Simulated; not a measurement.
# C2H4BN: one molecule under many settings

Aim: run C2H4BN under a spread of inputs, and see what each costs and gives.

Computed with an electronic-structure code, Gaussian basis. Level: the settings change from run to run.

1 further run of the same task is left out (it didn't finish).

## Step 1: The molecule

The geometry comes from an earlier relaxation with PBE0-D4 in a triple-zeta def2 set; it is a stationary point, not always the lowest conformer.

8 atoms, charge 0, spin multiplicity 1.

Atoms are counted from 1 here; the program's logs count them from 0.

Bond lengths: C1–C2 1.207 Å, C1–H5 1.065 Å, C2–B3 1.527 Å, B3–N4 1.388 Å, B3–H6 1.196 Å, N4–H7 1.005 Å, N4–H8 1.006 Å. Angles: C2–C1–H5 179.9°, C1–C2–B3 178.6°, C2–B3–N4 120.4°, C2–B3–H6 120.6°, N4–B3–H6 119.1°, B3–N4–H7 122.7°, B3–N4–H8 123.0°, H7–N4–H8 114.3°.

## Step 2: B2GP-PLYP/6-31G*

Options: multiplicity 3, atoms shaken by 0.15 Å, the search for lower states set to light.

The input, in.yaml:

```yaml
crystal:
  periodic: [false, false, false]
  atoms:
    - {symbol: C, position_ang: [-0.100112, 1.957111, -1.078226]}
    - {symbol: C, position_ang: [-0.320500, 0.965258, -0.226540]}
    - {symbol: B, position_ang: [0.578046, 0.313254, 0.640424]}
    - {symbol: N, position_ang: [0.088127, -1.563877, 0.352704]}
    - {symbol: H, position_ang: [-0.953109, 2.680952, -1.832241]}
    - {symbol: H, position_ang: [1.079023, -0.140142, 1.420736]}
    - {symbol: H, position_ang: [0.276328, -2.354856, 0.656809]}
    - {symbol: H, position_ang: [-0.533887, -1.650262, -0.485008]}
basis:
  gaussian: {orbitals: "6-31G*"}
magnetization: {spin_polarized: true, initial_magnetization: 2}
hamiltonian: {xc: {name: B2GP-PLYP}}
scf: {lower_state_search: light}
output: {forces: true}
```

Run with:

```sh
dft run in.yaml --threads 2 --pin off --events-out ev --progress --plain --max-ram 4352MiB
```

Log:

```text
Functional definition: B2GP-PLYP
  name "B2GP-PLYP"
  cite "Karton, Tarnopolsky, Lamère, Schatz & Martin, J. Phys. Chem. A 112, 12868 (2008) doi:10.1021/jp801805p"
  cite "Becke, Phys. Rev. A 38, 3098 (1988) doi:10.1103/PhysRevA.38.3098"
  cite "Lee, Yang & Parr, Phys. Rev. B 37, 785 (1988) doi:10.1103/PhysRevB.37.785"
  parameter a = 0.65
  parameter c = 0.36
  exchange = (1 - a)*b88_x + a*exact_x
  correlation = (1 - c)*lyp_c + c*(mp2_os + mp2_ss)
692 factors; integrals over basis functions are off by at most 8.6e-4 eV
mean field evaluation 1: about -4280.7130 eV, gradient 2.5e1 eV
mean field evaluation 2: about -4280.7629 eV, gradient 2.5e1 eV
mean field evaluation 4: about -4284.1090 eV, gradient 4.3e0 eV
mean field evaluation 8: about -4284.7447 eV, gradient 8.4e-1 eV
mean field evaluation 16: about -4284.8428 eV, gradient 7.1e-2 eV
mean field evaluation 32: about -4284.8437 eV, gradient 1.6e-4 eV
mean field -4284.84368521 eV, -157.4651010601 hartree, gradient 5.1e-6 eV, S^2 2.095987; 4 other end points of the search recorded, 0 dependent functions left out
4 core orbitals not correlated: weight in the atoms' cores, before any rotation towards them, 1.000 or more for the frozen orbitals, at most 0.000 for the correlated occupied ones
reference -4284.84379074 eV, -157.4651049384 hartree; 11, 9 occupied and 53, 55 virtual orbitals, 692 factors
second order -14.38714175 eV of doubles, -0.00000000 eV of singles
the calculation of the forces begins
Total energy: -4290.02316178 eV, -157.6554433131 hartree
Atom 0 at    -0.100112     1.957111    -1.078226 Å, force    -3.431239     0.227915    -1.362203 eV/Å
Atom 1 at    -0.320500     0.965258    -0.226540 Å, force     1.473688     3.162349    -1.660883 eV/Å
Atom 2 at     0.578046     0.313254     0.640424 Å, force    -3.486854    -0.256161    -3.583551 eV/Å
Atom 3 at     0.088127    -1.563877     0.352704 Å, force    -3.592699     9.725098    -5.894096 eV/Å
Atom 4 at    -0.953109     2.680952    -1.832241 Å, force     2.404621    -2.030919     2.453433 eV/Å
Atom 5 at     1.079023    -0.140142     1.420736 Å, force     3.457650    -0.594407     4.995791 eV/Å
Atom 6 at     0.276328    -2.354856     0.656809 Å, force     2.629474   -10.277675     4.198454 eV/Å
Atom 7 at    -0.533887    -1.650262    -0.485008 Å, force     0.545359     0.043798     0.853057 eV/Å
Dipole moment:    -0.029254    -0.995905     0.151205 e Å
```

Run time: 6.5 s. Hardware: 2 threads of Arm Neoverse V1, shared host.

Largest force 11.926 eV/Å, dipole 4.84 D, ⟨S²⟩ 2.096.

## Step 3: HSE06/ANO-RCC-VTZP

Set apart from the defaults: D3(BJ) with three-body dispersion.

The input, in.yaml:

```yaml
crystal:
  periodic: [false, false, false]
  atoms:
    - {symbol: C, position_ang: [-0.386309, 1.935528, -0.918841]}
    - {symbol: C, position_ang: [-0.047563, 0.979563, -0.265355]}
    - {symbol: B, position_ang: [0.399795, -0.207695, 0.584884]}
    - {symbol: N, position_ang: [0.008715, -1.496634, 0.250830]}
    - {symbol: H, position_ang: [-0.684229, 2.781136, -1.494425]}
    - {symbol: H, position_ang: [1.090831, -0.041395, 1.546605]}
    - {symbol: H, position_ang: [0.282191, -2.302698, 0.784939]}
    - {symbol: H, position_ang: [-0.571332, -1.704806, -0.544436]}
basis:
  gaussian: {orbitals: ANO-RCC-VTZP}
hamiltonian: {xc: {name: HSE06}, dispersion: d3bjatm}
```

Same command.

Log:

```text
Functional definition: HSE06
  name "HSE06"
  cite "Heyd, Scuseria & Ernzerhof, J. Chem. Phys. 118, 8207 (2003) doi:10.1063/1.1564060"
  cite "Krukau, Vydrov, Izmaylov & Scuseria, J. Chem. Phys. 125, 224106 (2006) doi:10.1063/1.2404663"
  cite "Heyd & Scuseria, J. Chem. Phys. 120, 7274 (2004) doi:10.1063/1.1668634"
  cite "Ernzerhof & Perdew, J. Chem. Phys. 109, 3313 (1998) doi:10.1063/1.476928"
  cite "Perdew, Burke & Ernzerhof, Phys. Rev. Lett. 77, 3865 (1996) doi:10.1103/PhysRevLett.77.3865"
  parent pbe
  parameter a = 0.25
  parameter omega = 0.11/bohr
  # The whole range is PBE's own exchange, as in plane waves. The composition of these papers is wPBEh.
  exchange = pbe_x - a*pbe_x_sr(omega) + a*exact_x_sr(omega)
  correlation = pbe_c
1175 factors; their error is unknown
93 factors; integrals over basis functions are off by at most 1.3e-6 eV
mean field evaluation 1: about -4294.3989 eV, gradient 6.4e1 eV
mean field evaluation 2: about -4287.3198 eV, gradient 8.2e1 eV
mean field evaluation 4: about -4302.7708 eV, gradient 7.9e0 eV
mean field evaluation 8: about -4302.9183 eV, gradient 1.4e-1 eV
mean field evaluation 16: about -4302.9052 eV, gradient 1.5e-5 eV
mean field -4302.90524828 eV, -158.1288512604 hartree, gradient 1.5e-5 eV, S^2 0.000000; 0 other end points of the search recorded, 0 dependent functions left out
reference -4302.90529881 eV, -158.1288531174 hartree; 14, 14 occupied and 162, 162 virtual orbitals, 1175 factors
Total energy: -4302.98249041 eV, -158.1316898562 hartree
Relativity: scalar
```

Wall time 4.1 s (2 threads of Arm Neoverse V1, shared host); peak memory 0.31 GiB.

## Step 4: LC-wPBE/STO-3G

Options: a grid of angular degree 11, high accuracy.

Changes to in.yaml since step 3:

```diff
@@ -12,3 +12,4 @@
 basis:
-  gaussian: {orbitals: ANO-RCC-VTZP}
-hamiltonian: {xc: {name: HSE06}, dispersion: d3bjatm}
+  gaussian: {orbitals: STO-3G, final_grid: {core_spheres: 5, valence_spheres: 4, degree: 11}}
+hamiltonian: {xc: {name: LC-wPBE}}
+accuracy: high
```

Same command.

Log:

```text
Functional definition: LC-wPBE
  name "LC-wPBE"
  cite "Vydrov & Scuseria, J. Chem. Phys. 125, 234109 (2006) doi:10.1063/1.2409292"
  cite "Heyd & Scuseria, J. Chem. Phys. 120, 7274 (2004) doi:10.1063/1.1668634"
  cite "Ernzerhof & Perdew, J. Chem. Phys. 109, 3313 (1998) doi:10.1063/1.476928"
  cite "Perdew, Burke & Ernzerhof, Phys. Rev. Lett. 77, 3865 (1996) doi:10.1103/PhysRevLett.77.3865"
  parent pbe
  parameter omega = 0.4/bohr
  exchange = pbe_x_sr(omega) + exact_x_lr(omega)
  correlation = pbe_c
451 factors; integrals over basis functions are off by at most 2.4e-8 eV
266 factors; integrals over basis functions are off by at most 1.4e-9 eV
mean field evaluation 1: about -4246.8633 eV, gradient 1.4e1 eV
mean field evaluation 2: about -4247.4660 eV, gradient 7.7e0 eV
mean field evaluation 4: about -4247.6148 eV, gradient 1.5e0 eV
mean field evaluation 8: about -4247.4822 eV, gradient 4.6e-3 eV
mean field evaluation 16: about -4247.4822 eV, gradient 5.0e-7 eV
mean field -4247.48222646 eV, -156.0920927755 hartree, gradient 3.5e-8 eV, S^2 0.000000; 0 other end points of the search recorded, 0 dependent functions left out
reference -4247.48222646 eV, -156.0920927755 hartree; 14, 14 occupied and 10, 10 virtual orbitals, 451 factors
Total energy: -4247.48222646 eV, -156.0920927755 hartree
```

Wall time 0.35 s (2 threads of Arm Neoverse V1, shared host).

## Step 5: PBEsol/aug-cc-pVDZ

Options: unrestricted orbitals, D3(BJ) dispersion, the search for lower states set to off.

Changes to in.yaml since step 4:

```diff
@@ -12,4 +12,6 @@
 basis:
-  gaussian: {orbitals: STO-3G, final_grid: {core_spheres: 5, valence_spheres: 4, degree: 11}}
-hamiltonian: {xc: {name: LC-wPBE}}
-accuracy: high
+  gaussian: {orbitals: aug-cc-pVDZ}
+magnetization: {spin_polarized: true, initial_magnetization: 0}
+hamiltonian: {xc: {name: PBEsol}, dispersion: d3bj}
+scf: {lower_state_search: off}
+output: {forces: true}
```

Launched as before.

Log:

```text
Functional definition: PBEsol
  name "PBEsol"
  cite "Perdew et al., Phys. Rev. Lett. 100, 136406 (2008) doi:10.1103/PhysRevLett.100.136406"
  cite "Perdew, Burke & Ernzerhof, Phys. Rev. Lett. 77, 3865 (1996) doi:10.1103/PhysRevLett.77.3865"
  parent pbesol
  exchange = pbesol_x
  correlation = pbesol_c
these checks for a lower state are left out or cut short: stability, starts, cluster_reference, orbital_swaps, neighbouring_geometries, increment
1139 factors; their error is unknown
mean field evaluation 1: about -4267.5286 eV, gradient 5.3e1 eV
mean field evaluation 2: about -4236.7903 eV, gradient 8.9e1 eV
mean field evaluation 4: about -4279.8181 eV, gradient 1.6e1 eV
mean field evaluation 8: about -4281.0302 eV, gradient 7.2e-2 eV
mean field evaluation 16: about -4280.9940 eV, gradient 2.8e-5 eV
mean field -4280.99398826 eV, -157.3236273067 hartree, gradient 3.9e-6 eV, S^2 0.000000; 0 other end points of the search recorded, 0 dependent functions left out
the calculation of the forces begins
reference -4280.99405962 eV, -157.3236299292 hartree; 14, 14 occupied and 114, 114 virtual orbitals, 1139 factors
Total energy: -4281.03954583 eV, -157.3253015164 hartree
Atom 0 at    -0.386309     1.935528    -0.918841 Å, force    -0.501650     1.443854    -0.972887 eV/Å
Atom 1 at    -0.047563     0.979563    -0.265355 Å, force     0.651454    -1.909048     1.269341 eV/Å
Atom 2 at     0.399795    -0.207695     0.584884 Å, force    -0.085038     0.393011    -0.190931 eV/Å
Atom 3 at     0.008715    -1.496634     0.250830 Å, force     0.077111     0.184186     0.078061 eV/Å
Atom 4 at    -0.684229     2.781136    -1.494425 Å, force    -0.180147     0.510632    -0.347984 eV/Å
Atom 5 at     1.090831    -0.041395     1.546605 Å, force     0.247507     0.036067     0.348589 eV/Å
Atom 6 at     0.282191    -2.302698     0.784939 Å, force     0.188836    -0.534335     0.364653 eV/Å
Atom 7 at    -0.571332    -1.704806    -0.544436 Å, force    -0.398072    -0.124368    -0.548843 eV/Å
Dipole moment:    -0.126337    -0.338427    -0.121564 e Å
Checks for a lower state left out: stability, starts, cluster_reference, orbital_swaps, neighbouring_geometries, increment
```

Wall time 1.6 s (2 threads of Arm Neoverse V1, shared host).

Largest force 2.383 eV/Å, dipole 1.83 D, ⟨S²⟩ 0.000.

## Step 6: wB97X-V/6-31++G**

Set apart from the defaults: the search for lower states set to light.

Changes to in.yaml since step 5:

```diff
@@ -12,6 +12,4 @@
 basis:
-  gaussian: {orbitals: aug-cc-pVDZ}
-magnetization: {spin_polarized: true, initial_magnetization: 0}
-hamiltonian: {xc: {name: PBEsol}, dispersion: d3bj}
-scf: {lower_state_search: off}
-output: {forces: true}
+  gaussian: {orbitals: "6-31++G**"}
+hamiltonian: {xc: {name: wB97X-V}}
+scf: {lower_state_search: light}
```

Launched as before.

Log:

```text
Functional definition: wB97X-V
  name "wB97X-V"
  cite "Mardirossian & Head-Gordon, Phys. Chem. Chem. Phys. 16, 9904 (2014) doi:10.1039/C3CP54374A"
  cite "Becke, J. Chem. Phys. 107, 8554 (1997) doi:10.1063/1.475007"
  cite "Vydrov & Van Voorhis, J. Chem. Phys. 133, 244103 (2010) doi:10.1063/1.3521275"
  parameter omega = 0.3/bohr
  parameter cx = 0.167
  parameter cx1 = 0.603
  parameter cx2 = 1.194
  parameter css0 = 0.556
  parameter css1 = -0.257
  parameter cos0 = 1.219
  parameter cos1 = -1.850
  parameter b = 6.0
  parameter c = 0.01
  exchange = spin_sum(e_x_unif_sr(omega)*poly(b97_u_x, 1 - cx, cx1, cx2)) + cx*exact_x_sr(omega) + exact_x_lr(omega)
  correlation = spin_sum(e_c_pw_same_spin*poly(b97_u_same, css0, css1))
      + integral(e_c_pw_opposite_spin*poly(b97_u_opposite, cos0, cos1)) + vv10(b, c)
1001 factors; their error is unknown
254 factors; integrals over basis functions are off by at most 2.9e-5 eV
mean field evaluation 1: about -4298.1934 eV, gradient 5.2e1 eV
mean field evaluation 2: about -4300.2325 eV, gradient 4.3e1 eV
mean field evaluation 4: about -4303.9116 eV, gradient 2.2e0 eV
mean field evaluation 8: about -4303.9248 eV, gradient 3.1e-2 eV
mean field evaluation 16: about -4303.8946 eV, gradient 2.9e-5 eV
mean field -4303.89462987 eV, -158.1652103632 hartree, gradient 2.9e-5 eV, S^2 0.000000; 0 other end points of the search recorded, 0 dependent functions left out
reference -4303.89462637 eV, -158.1652102346 hartree; 14, 14 occupied and 86, 86 virtual orbitals, 1001 factors
Total energy: -4303.89462637 eV, -158.1652102346 hartree
```

Run time: 5.5 s. Hardware: 2 threads of Arm Neoverse V1, shared host.

(Part 1 of 2 ends here.)
